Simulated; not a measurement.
# The first electron to leave Sn⁺

Aim: remove one electron from each of the outer sub-shells of Sn⁺ ([Kr] 4d10 5s2 5p1) in turn, let the ion relax, and find the cheapest removal. The parent's configuration is the lowest that an earlier search found at this level.

The numbers are computed with a radial shooting solver on a logarithmic mesh, Libxc functionals (scalar-relativistic Kohn-Sham, r2SCAN, spin-polarised, spherical densities, finite nucleus; open shells are filled with parallel spins first), except any that are marked as measured or tabulated.

1 further run of the same task is left out (set aside as unsound or not needed).

### Step 1. What is computed

- element: tin (Z = 50)
- charge: +1
- electrons: 49
- configuration: [Kr] 4d10 5s2 5p1
- nuclear rms radius: 4.6519 fm

Outer shells as boxes (Hund's rule):

Sn⁺
```
[Kr] core
4d [↑↓][↑↓][↑↓][↑↓][↑↓]
5s [↑↓]
5p [↑ ][  ][  ]
```

### Step 2. The parent, Sn⁺

The parent was computed earlier with the same settings: E = -6177.637763 hartree. Its outer levels (eV):

```
  level  occupation  energy (eV)
  4p up           3      -100.29
4p down           3      -100.26
  4d up           5      -34.621
4d down           5      -34.524
  5s up           1      -18.597
5s down           1      -17.531
  5p up           1      -10.752
5p down           0       -9.333
```

### Step 3. Remove 5p: [Kr] 4d10 5s2

Input:

```text
Z 50
configuration [Kr] 4d10 5s2
relativity scalar-relativistic
functional r2scan,r2scan
spin polarised
nucleus finite rms 4.6519 fm
c 137.035999084
```

### Step 4. Remove 5s: [Kr] 4d10 5s1 5p1

Input: that of step 3 with these lines changed.

```diff
@@ -1,3 +1,3 @@
 Z 50
-configuration [Kr] 4d10 5s2
+configuration [Kr] 4d10 5s1 5p1
 relativity scalar-relativistic
```

### Step 5. Remove 4d: [Kr] 4d9 5s2 5p1

Input: that of step 4 with these lines changed.

```diff
@@ -1,3 +1,3 @@
 Z 50
-configuration [Kr] 4d10 5s1 5p1
+configuration [Kr] 4d9 5s2 5p1
 relativity scalar-relativistic
```

### Step 6. Remove 4p: [Ar] 3d10 4s2 4p5 4d10 5s2 5p1

Input: that of step 5 with these lines changed.

```diff
@@ -1,3 +1,3 @@
 Z 50
-configuration [Kr] 4d9 5s2 5p1
+configuration [Ar] 3d10 4s2 4p5 4d10 5s2 5p1
 relativity scalar-relativistic
```

Q: Predict the outcome of this session. Wanted: for each run, case; final configuration; Δ-SCF; −ε of the level emptied.

As calculated:

```
     case             final configuration  Δ-SCF (eV)  −ε of the level emptied (eV)
remove 5p                   [Kr] 4d10 5s2      14.120                        10.752
remove 5s               [Kr] 4d10 5s1 5p1      21.205                        17.531
remove 4d                [Kr] 4d9 5s2 5p1      41.989                        34.524
remove 4p  [Ar] 3d10 4s2 4p5 4d10 5s2 5p1      108.63                        100.26
```

The 5p electron leaves first, at 14.120 eV; the next cheapest, 5s, costs 21.205 eV. 5p is also the highest occupied level of the parent. NIST lists 14.633 eV (measured), between the same two configurations. Open shells are spherical and high-spin; term and fine-structure splittings are not resolved. Spin-orbit splitting is averaged out at the scalar-relativistic level.

**Sources of the measured values.**

NIST reports: ionisation energy of Sn⁺ 14.6331 eV.

Cost: 5 timed runs behind this took 0.25 to 0.41 s of wall time each (median 0.32 s), on one thread (processor not recorded).
